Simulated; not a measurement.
# CH4O2Sn: one molecule under many settings

Aim: run CH4O2Sn under a spread of inputs, and see what each costs and gives.

Method: the settings change from run to run; program: unnamed code, Gaussian basis.

1 further run of the same task is left out (for a known fault of the program).

## Step 1: The relaxed structure

The structure was relaxed beforehand with PBE0-D4 in a triple-zeta def2 set. Sn takes a core potential in def2 sets; no spin-orbit term is included.

8 atoms, charge 0, spin multiplicity 1.

Atoms are counted from 1 here; the program's logs count them from 0.

Bond lengths: O1–C2 1.213 Å, C2–O3 1.301 Å, C2–H5 1.100 Å, O3–Sn4 2.055 Å, Sn4–H6 1.695 Å, Sn4–H7 1.695 Å, Sn4–H8 1.705 Å. Angles: O1–C2–O3 123.7°, O1–C2–H5 122.7°, O3–C2–H5 113.6°, C2–O3–Sn4 107.2°, O3–Sn4–H6 108.9°, O3–Sn4–H7 108.9°, O3–Sn4–H8 96.7°, H6–Sn4–H7 116.3°, H6–Sn4–H8 112.1°, H7–Sn4–H8 112.1°.

## Step 2: B3LYP5/def2-TZVPD

The input, in.yaml:

```yaml
crystal:
  periodic: [false, false, false]
  atoms:
    - {symbol: O, position_ang: [1.045519, -0.638535, 1.236141]}
    - {symbol: C, position_ang: [1.463099, 0.210710, 0.477013]}
    - {symbol: O, position_ang: [0.754579, 0.735002, -0.479432]}
    - {symbol: Sn, position_ang: [-1.102028, -0.144259, -0.412514]}
    - {symbol: H, position_ang: [2.486438, 0.610625, 0.536854]}
    - {symbol: H, position_ang: [-1.845508, 0.257138, 1.056423]}
    - {symbol: H, position_ang: [-0.936957, -1.798065, -0.743165]}
    - {symbol: H, position_ang: [-1.772841, 0.710283, -1.727121]}
basis:
  gaussian: {orbitals: def2-TZVPD}
hamiltonian: {xc: {name: B3LYP5}}
output: {forces: true}
```

Run with:

```sh
$ dft run in.yaml --threads 2 --pin off --events-out ev --progress --plain --max-ram 4352MiB
```

Output (excerpt; [...] marks lines left out):

```text
Functional definition: B3LYP5
  name "B3LYP5"
  cite "Stephens, Devlin, Chabalowski & Frisch, J. Phys. Chem. 98, 11623 (1994) doi:10.1021/j100096a001"
  cite "Becke, Phys. Rev. A 38, 3098 (1988) doi:10.1103/PhysRevA.38.3098"
  cite "Lee, Yang & Parr, Phys. Rev. B 37, 785 (1988) doi:10.1103/PhysRevB.37.785"
  cite "Vosko, Wilk & Nusair, Can. J. Phys. 58, 1200 (1980) doi:10.1139/p80-159"
[...]
1210 factors; their error is unknown
[...]
mean field -11027.29291626 eV, -405.2455401048 hartree, gradient 6.7e-5 eV, S^2 0.000000; 0 other end points of the search recorded, 0 dependent functions left out
[...]
reference -11027.29321803 eV, -405.2455511950 hartree; 24, 24 occupied and 185, 185 virtual orbitals, 1210 factors
Total energy: -11027.29321803 eV, -405.2455511950 hartree
Atom 0 at     1.045519    -0.638535     1.236141 Å, force    -0.057642    -0.247584     0.253635 eV/Å
Atom 1 at     1.463099     0.210710     0.477013 Å, force     0.446491     0.158228     0.044784 eV/Å
Atom 2 at     0.754579     0.735002    -0.479432 Å, force     0.037473     0.208335    -0.219001 eV/Å
Atom 3 at    -1.102028    -0.144259    -0.412514 Å, force    -0.332849    -0.087208    -0.068512 eV/Å
Atom 4 at     2.486438     0.610625     0.536854 Å, force    -0.017793    -0.013686     0.006629 eV/Å
Atom 5 at    -1.845508     0.257138     1.056423 Å, force    -0.042044     0.020547     0.065455 eV/Å
Atom 6 at    -0.936957    -1.798065    -0.743165 Å, force     0.001361    -0.077805    -0.020617 eV/Å
Atom 7 at    -1.772841     0.710283    -1.727121 Å, force    -0.034997     0.039172    -0.062373 eV/Å
Dipole moment:    -0.220752     0.085151    -0.208686 e Å
```

Wall time 7 s (2 threads of Arm Neoverse V1, shared host); peak memory 0.51 GiB.

Largest force 0.476 eV/Å, dipole 1.52 D.

## Step 3: HSE06/def2-mTZVPP

This run has the search for lower states set to light.

in.yaml, as its differences from that of step 2:

```diff
@@ -12,4 +12,5 @@
 basis:
-  gaussian: {orbitals: def2-TZVPD}
-hamiltonian: {xc: {name: B3LYP5}}
+  gaussian: {orbitals: def2-mTZVPP}
+hamiltonian: {xc: {name: HSE06}}
+scf: {lower_state_search: light}
 output: {forces: true}
```

The command is unchanged.

Output (excerpt; [...] marks lines left out):

```text
Functional definition: HSE06
  name "HSE06"
  cite "Heyd, Scuseria & Ernzerhof, J. Chem. Phys. 118, 8207 (2003) doi:10.1063/1.1564060"
  cite "Krukau, Vydrov, Izmaylov & Scuseria, J. Chem. Phys. 125, 224106 (2006) doi:10.1063/1.2404663"
  cite "Heyd & Scuseria, J. Chem. Phys. 120, 7274 (2004) doi:10.1063/1.1668634"
  cite "Ernzerhof & Perdew, J. Chem. Phys. 109, 3313 (1998) doi:10.1063/1.476928"
  cite "Perdew, Burke & Ernzerhof, Phys. Rev. Lett. 77, 3865 (1996) doi:10.1103/PhysRevLett.77.3865"
  parent pbe
[...]
  # The whole range is PBE's own exchange, as in plane waves. The composition of these papers is wPBEh.
[...]
1227 factors; integrals over basis functions are off by at most 8.3e-4 eV
93 factors; integrals over basis functions are off by at most 3.5e-7 eV
[...]
mean field -11023.80226840 eV, -405.1172611621 hartree, gradient 1.0e-5 eV, S^2 0.000000; 0 other end points of the search recorded, 0 dependent functions left out
[...]
reference -11023.80232163 eV, -405.1172631182 hartree; 24, 24 occupied and 99, 99 virtual orbitals, 1227 factors
Total energy: -11023.80232163 eV, -405.1172631182 hartree
Atom 0 at     1.045519    -0.638535     1.236141 Å, force    -0.044215    -0.120145     0.114864 eV/Å
Atom 1 at     1.463099     0.210710     0.477013 Å, force     0.188826     0.097214    -0.015604 eV/Å
Atom 2 at     0.754579     0.735002    -0.479432 Å, force     0.155088     0.132362    -0.072859 eV/Å
Atom 3 at    -1.102028    -0.144259    -0.412514 Å, force    -0.277778    -0.093287    -0.033775 eV/Å
Atom 4 at     2.486438     0.610625     0.536854 Å, force    -0.005344    -0.005580     0.003656 eV/Å
Atom 5 at    -1.845508     0.257138     1.056423 Å, force    -0.003756    -0.005270    -0.003257 eV/Å
Atom 6 at    -0.936957    -1.798065    -0.743165 Å, force    -0.006721     0.001273     0.002522 eV/Å
Atom 7 at    -1.772841     0.710283    -1.727121 Å, force    -0.006102    -0.006566     0.004454 eV/Å
Dipole moment:    -0.222982     0.084861    -0.209481 e Å
```

Wall time 3.8 s (2 threads of Arm Neoverse V1, shared host); peak memory 0.27 GiB.

Largest force 0.295 eV/Å, dipole 1.53 D.

## Step 4: rPW86-PBE/def2-mTZVP

in.yaml, as its differences from that of step 3:

```diff
@@ -12,5 +12,4 @@
 basis:
-  gaussian: {orbitals: def2-mTZVPP}
-hamiltonian: {xc: {name: HSE06}}
-scf: {lower_state_search: light}
+  gaussian: {orbitals: def2-mTZVP}
+hamiltonian: {xc: {name: rPW86-PBE}}
 output: {forces: true}
```

The command is unchanged.

Output (excerpt; [...] marks lines left out):

```text
Functional definition: rPW86-PBE
  name "rPW86-PBE"
  cite "Murray, Lee & Langreth, J. Chem. Theory Comput. 5, 2754 (2009) doi:10.1021/ct900365q"
  cite "Perdew, Burke & Ernzerhof, Phys. Rev. Lett. 77, 3865 (1996) doi:10.1103/PhysRevLett.77.3865"
  parent pbe
[...]
1041 factors; their error is unknown
[...]
mean field -11045.40955571 eV, -405.9113143248 hartree, gradient 2.3e-5 eV, S^2 0.000000; 0 other end points of the search recorded, 0 dependent functions left out
[...]
reference -11045.40968079 eV, -405.9113189213 hartree; 24, 24 occupied and 91, 91 virtual orbitals, 1041 factors
Total energy: -11045.40968079 eV, -405.9113189213 hartree
Atom 0 at     1.045519    -0.638535     1.236141 Å, force    -0.394513    -1.182989     1.151909 eV/Å
Atom 1 at     1.463099     0.210710     0.477013 Å, force     1.052463     0.556048    -0.103683 eV/Å
Atom 2 at     0.754579     0.735002    -0.479432 Å, force     0.194586     0.937570    -0.972523 eV/Å
Atom 3 at    -1.102028    -0.144259    -0.412514 Å, force    -0.704429    -0.276871    -0.039470 eV/Å
Atom 4 at     2.486438     0.610625     0.536854 Å, force     0.154808     0.071768    -0.003836 eV/Å
Atom 5 at    -1.845508     0.257138     1.056423 Å, force    -0.176575     0.071961     0.284342 eV/Å
Atom 6 at    -0.936957    -1.798065    -0.743165 Å, force     0.003163    -0.334773    -0.071759 eV/Å
Atom 7 at    -1.772841     0.710283    -1.727121 Å, force    -0.129503     0.157287    -0.244980 eV/Å
Dipole moment:    -0.207252     0.082030    -0.198307 e Å
```

It took 5.5 s on 2 threads of Arm Neoverse V1, shared host.

Largest force 1.698 eV/Å, dipole 1.43 D.

## Step 5: wB97X/def2-SVP

in.yaml, as its differences from that of step 4:

```diff
@@ -12,4 +12,3 @@
 basis:
-  gaussian: {orbitals: def2-mTZVP}
-hamiltonian: {xc: {name: rPW86-PBE}}
-output: {forces: true}
+  gaussian: {orbitals: def2-SVP}
+hamiltonian: {xc: {name: wB97X}}
```

Same command.

Output (excerpt; [...] marks lines left out):

```text
Functional definition: wB97X
  name "wB97X"
  cite "Chai & Head-Gordon, J. Chem. Phys. 128, 084106 (2008) doi:10.1063/1.2834918"
  cite "Becke, J. Chem. Phys. 107, 8554 (1997) doi:10.1063/1.475007"
[...]
  # The coefficients of nought are those of the uniform gas.
[...]
      + exact_x_lr(omega)
[...]
      + integral(e_c_pw_opposite_spin*poly(b97_u_opposite, 1, cos1, cos2, cos3, cos4))
949 factors; integrals over basis functions are off by at most 1.1e-3 eV
237 factors; integrals over basis functions are off by at most 6.3e-6 eV
[...]
mean field -11023.45361904 eV, -405.1044485343 hartree, gradient 3.3e-5 eV, S^2 0.000000; 0 other end points of the search recorded, 0 dependent functions left out
reference -11023.45358741 eV, -405.1044473721 hartree; 24, 24 occupied and 64, 64 virtual orbitals, 949 factors
Total energy: -11023.45358741 eV, -405.1044473721 hartree
```

It took 4.1 s on 2 threads of Arm Neoverse V1, shared host.

## Step 6: B2PLYP/x2c-TZVPPall

Options: charge -1, multiplicity 2.

in.yaml, as its differences from that of step 5:

```diff
@@ -12,3 +12,6 @@
 basis:
-  gaussian: {orbitals: def2-SVP}
-hamiltonian: {xc: {name: wB97X}}
+  gaussian: {orbitals: x2c-TZVPPall}
+total_charge: -1
+magnetization: {spin_polarized: true, initial_magnetization: 1}
+hamiltonian: {xc: {name: B2PLYP}}
+output: {forces: true}
```

Launched as before.

Output (excerpt; [...] marks lines left out):

```text
Functional definition: B2PLYP
  name "B2PLYP"
  cite "Grimme, J. Chem. Phys. 124, 034108 (2006) doi:10.1063/1.2148954"
  cite "Becke, Phys. Rev. A 38, 3098 (1988) doi:10.1103/PhysRevA.38.3098"
  cite "Lee, Yang & Parr, Phys. Rev. B 37, 785 (1988) doi:10.1103/PhysRevB.37.785"
[...]
1480 factors; integrals over basis functions are off by at most 8.8e-4 eV
[...]
mean field -173246.87401353 eV, -6366.7051890483 hartree, gradient 7.3e-6 eV, S^2 0.755062; 4 other end points of the search recorded, 0 dependent functions left out
21 core orbitals not correlated: weight in the atoms' cores, before any rotation towards them, 1.000 or more for the frozen orbitals, at most 0.000 for the correlated occupied ones
reference -173246.87417643 eV, -6366.7051950347 hartree; 18, 17 occupied and 170, 171 virtual orbitals, 1480 factors
second order -33.03679228 eV of doubles, -0.00000000 eV of singles
[...]
Total energy: -173255.79411034 eV, -6367.0329965600 hartree
Relativity: scalar
Atom 0 at     1.045519    -0.638535     1.236141 Å, force     0.425864    -0.882986     1.223409 eV/Å
Atom 1 at     1.463099     0.210710     0.477013 Å, force    -0.465013     0.886665    -1.247356 eV/Å
Atom 2 at     0.754579     0.735002    -0.479432 Å, force     3.031583     1.135506     0.233402 eV/Å
Atom 3 at    -1.102028    -0.144259    -0.412514 Å, force    -3.340571    -1.163317    -0.357588 eV/Å
Atom 4 at     2.486438     0.610625     0.536854 Å, force     0.351352    -0.029339     0.210900 eV/Å
Atom 5 at    -1.845508     0.257138     1.056423 Å, force     0.049826     0.058272     0.020211 eV/Å
Atom 6 at    -0.936957    -1.798065    -0.743165 Å, force     0.074238     0.003263    -0.027946 eV/Å
Atom 7 at    -1.772841     0.710283    -1.727121 Å, force    -0.127279    -0.008064    -0.055032 eV/Å
Dipole moment:     0.314676     0.167287    -0.032214 e Å
```

It took 63 s on 2 threads of Arm Neoverse V1, shared host; peak memory 1.1 GiB.

Largest force 3.555 eV/Å, ⟨S²⟩ 0.755.

## Step 7: BHLYP/STO-3G


in.yaml, as its differences from that of step 6:

```diff
@@ -12,6 +12,4 @@
 basis:
-  gaussian: {orbitals: x2c-TZVPPall}
-total_charge: -1
-magnetization: {spin_polarized: true, initial_magnetization: 1}
-hamiltonian: {xc: {name: B2PLYP}}
-output: {forces: true}
+  gaussian: {orbitals: STO-3G}
+hamiltonian: {xc: {name: BHLYP}}
+accuracy: high
```

The command is unchanged.

Output:

```text
Functional definition: BHLYP
  name "BHLYP"
  cite "Becke, J. Chem. Phys. 98, 1372 (1993) doi:10.1063/1.464304"
  cite "Becke, Phys. Rev. A 38, 3098 (1988) doi:10.1103/PhysRevA.38.3098"
  cite "Lee, Yang & Parr, Phys. Rev. B 37, 785 (1988) doi:10.1103/PhysRevB.37.785"
  parameter a = 0.5
  exchange = (1 - a)*b88_x + a*exact_x
  correlation = lyp_c
919 factors; integrals over basis functions are off by at most 4.6e-9 eV
mean field evaluation 1: about -167450.8034 eV, gradient 3.3e1 eV
mean field evaluation 2: about -167450.5598 eV, gradient 3.9e1 eV
mean field evaluation 4: about -167454.1591 eV, gradient 1.7e0 eV
mean field evaluation 8: about -167454.1756 eV, gradient 6.6e-2 eV
mean field evaluation 16: about -167454.1756 eV, gradient 2.3e-6 eV
mean field -167454.17560075 eV, -6153.8274488105 hartree, gradient 3.0e-8 eV, S^2 0.000000; 0 other end points of the search recorded, 0 dependent functions left out
reference -167454.17562240 eV, -6153.8274496064 hartree; 38, 38 occupied and 8, 8 virtual orbitals, 919 factors
Total energy: -167454.17562240 eV, -6153.8274496064 hartree
```

Run time: 2.4 s. Hardware: 2 threads of Arm Neoverse V1, shared host.

## Step 8: HSE06/def2-SVP

Options: D3(BJ) dispersion.

in.yaml, as its differences from that of step 7:

```diff
@@ -12,4 +12,4 @@
 basis:
-  gaussian: {orbitals: STO-3G}
-hamiltonian: {xc: {name: BHLYP}}
-accuracy: high
+  gaussian: {orbitals: def2-SVP}
+hamiltonian: {xc: {name: HSE06}, dispersion: d3bj}
+output: {forces: true}
```

The command is unchanged.

Output (excerpt; [...] marks lines left out):

```text
Functional definition: HSE06
  name "HSE06"
  cite "Heyd, Scuseria & Ernzerhof, J. Chem. Phys. 118, 8207 (2003) doi:10.1063/1.1564060"
  cite "Krukau, Vydrov, Izmaylov & Scuseria, J. Chem. Phys. 125, 224106 (2006) doi:10.1063/1.2404663"
  cite "Heyd & Scuseria, J. Chem. Phys. 120, 7274 (2004) doi:10.1063/1.1668634"
  cite "Ernzerhof & Perdew, J. Chem. Phys. 109, 3313 (1998) doi:10.1063/1.476928"
  cite "Perdew, Burke & Ernzerhof, Phys. Rev. Lett. 77, 3865 (1996) doi:10.1103/PhysRevLett.77.3865"
  parent pbe
[...]
  # The whole range is PBE's own exchange, as in plane waves. The composition of these papers is wPBEh.
[...]
949 factors; integrals over basis functions are off by at most 1.1e-3 eV
80 factors; integrals over basis functions are off by at most 3.6e-7 eV
[...]
mean field -11017.79921190 eV, -404.8966529048 hartree, gradient 1.2e-5 eV, S^2 0.000000; 0 other end points of the search recorded, 0 dependent functions left out
[...]
reference -11017.79925031 eV, -404.8966543163 hartree; 24, 24 occupied and 64, 64 virtual orbitals, 949 factors
Total energy: -11017.90182012 eV, -404.9004236873 hartree
Atom 0 at     1.045519    -0.638535     1.236141 Å, force    -0.042582    -0.055831     0.042233 eV/Å
Atom 1 at     1.463099     0.210710     0.477013 Å, force    -0.158602    -0.061082    -0.010194 eV/Å
Atom 2 at     0.754579     0.735002    -0.479432 Å, force     0.363355     0.164341    -0.004243 eV/Å
Atom 3 at    -1.102028    -0.144259    -0.412514 Å, force    -0.402443    -0.136368    -0.047499 eV/Å
Atom 4 at     2.486438     0.610625     0.536854 Å, force     0.334690     0.136962     0.012509 eV/Å
Atom 5 at    -1.845508     0.257138     1.056423 Å, force    -0.050744     0.023199     0.098555 eV/Å
Atom 6 at    -0.936957    -1.798065    -0.743165 Å, force     0.008649    -0.111319    -0.019182 eV/Å
Atom 7 at    -1.772841     0.710283    -1.727121 Å, force    -0.052323     0.040099    -0.072178 eV/Å
Dipole moment:    -0.236487     0.064276    -0.192789 e Å
```

Run time: 2.3 s. Hardware: 2 threads of Arm Neoverse V1, shared host.

Largest force 0.428 eV/Å, dipole 1.50 D.

## Step 9: wB97X/def2-TZVPP

in.yaml, as its differences from that of step 8:

```diff
@@ -12,4 +12,4 @@
 basis:
-  gaussian: {orbitals: def2-SVP}
-hamiltonian: {xc: {name: HSE06}, dispersion: d3bj}
+  gaussian: {orbitals: def2-TZVPP}
+hamiltonian: {xc: {name: wB97X}}
 output: {forces: true}
```

Launched as before.

Output (excerpt; [...] marks lines left out):

```text
Functional definition: wB97X
  name "wB97X"
  cite "Chai & Head-Gordon, J. Chem. Phys. 128, 084106 (2008) doi:10.1063/1.2834918"
  cite "Becke, J. Chem. Phys. 107, 8554 (1997) doi:10.1063/1.475007"
[...]
  # The coefficients of nought are those of the uniform gas.
[...]
      + exact_x_lr(omega)
[...]
      + integral(e_c_pw_opposite_spin*poly(b97_u_opposite, 1, cos1, cos2, cos3, cos4))
1150 factors; their error is unknown
261 factors; integrals over basis functions are off by at most 7.9e-6 eV
[...]
mean field -11029.97113590 eV, -405.3439628613 hartree, gradient 3.4e-5 eV, S^2 0.000000; 0 other end points of the search recorded, 0 dependent functions left out
[...]
reference -11029.97109759 eV, -405.3439614537 hartree; 24, 24 occupied and 175, 175 virtual orbitals, 1150 factors
Total energy: -11029.97109759 eV, -405.3439614537 hartree
Atom 0 at     1.045519    -0.638535     1.236141 Å, force    -0.033930    -0.022273     0.008276 eV/Å
Atom 1 at     1.463099     0.210710     0.477013 Å, force     0.300152     0.086345     0.053009 eV/Å
Atom 2 at     0.754579     0.735002    -0.479432 Å, force    -0.126266    -0.040511    -0.017456 eV/Å
Atom 3 at    -1.102028    -0.144259    -0.412514 Å, force    -0.098373     0.007739    -0.058589 eV/Å
Atom 4 at     2.486438     0.610625     0.536854 Å, force    -0.067718    -0.042658     0.014514 eV/Å
Atom 5 at    -1.845508     0.257138     1.056423 Å, force     0.026068    -0.015035    -0.050864 eV/Å
Atom 6 at    -0.936957    -1.798065    -0.743165 Å, force    -0.006024     0.057386     0.012601 eV/Å
Atom 7 at    -1.772841     0.710283    -1.727121 Å, force     0.006092    -0.030994     0.038508 eV/Å
Dipole moment:    -0.226552     0.086038    -0.212627 e Å
```

Wall time 12 s (2 threads of Arm Neoverse V1, shared host); peak memory 0.54 GiB.

Largest force 0.317 eV/Å, dipole 1.55 D.

## Step 10: All runs side by side

```csv
level,charge,multiplicity,geometry,functions,energy (eV),time
B3LYP5/def2-TZVPD,0,1,relaxed,209,-11027.293,7 s
HSE06/def2-mTZVPP,0,1,relaxed,123,-11023.802,3.8 s
rPW86-PBE/def2-mTZVP,0,1,relaxed,115,-11045.410,5.5 s
wB97X/def2-SVP,0,1,relaxed,88,-11023.454,4.1 s
B2PLYP/x2c-TZVPPall,-1,2,relaxed,209,-173255.794,63 s
BHLYP/STO-3G,0,1,relaxed,46,-167454.176,2.4 s
HSE06/def2-SVP,0,1,relaxed,88,-11017.902,2.3 s
wB97X/def2-TZVPP,0,1,relaxed,199,-11029.971,12 s
```

## Step 11: Outcome

| quantity | value |
| --- | --- |
| runs | 8 |
| quickest | HSE06/def2-SVP, 2.3 s |
| slowest | B2PLYP/x2c-TZVPPall, 63 s |
| spread of total energies, same state and geometry | 156436.3 eV |
| dipole, same state and geometry | 1.43 to 1.55 D |

What this shows: B2PLYP/x2c-TZVPPall took 27 times as long as HSE06/def2-SVP. The jobs differ in tasks and options as well as level. The totals spread over 156436 eV; they can't be compared across methods or bases. At the PBE0-D4/def2-TZVP geometry and in the same state, runs without warnings or point charges leave forces up to 1.70 eV/Å (rPW86-PBE/def2-mTZVP). At that geometry and state the dipole changes by 8 % between the lowest and highest value.
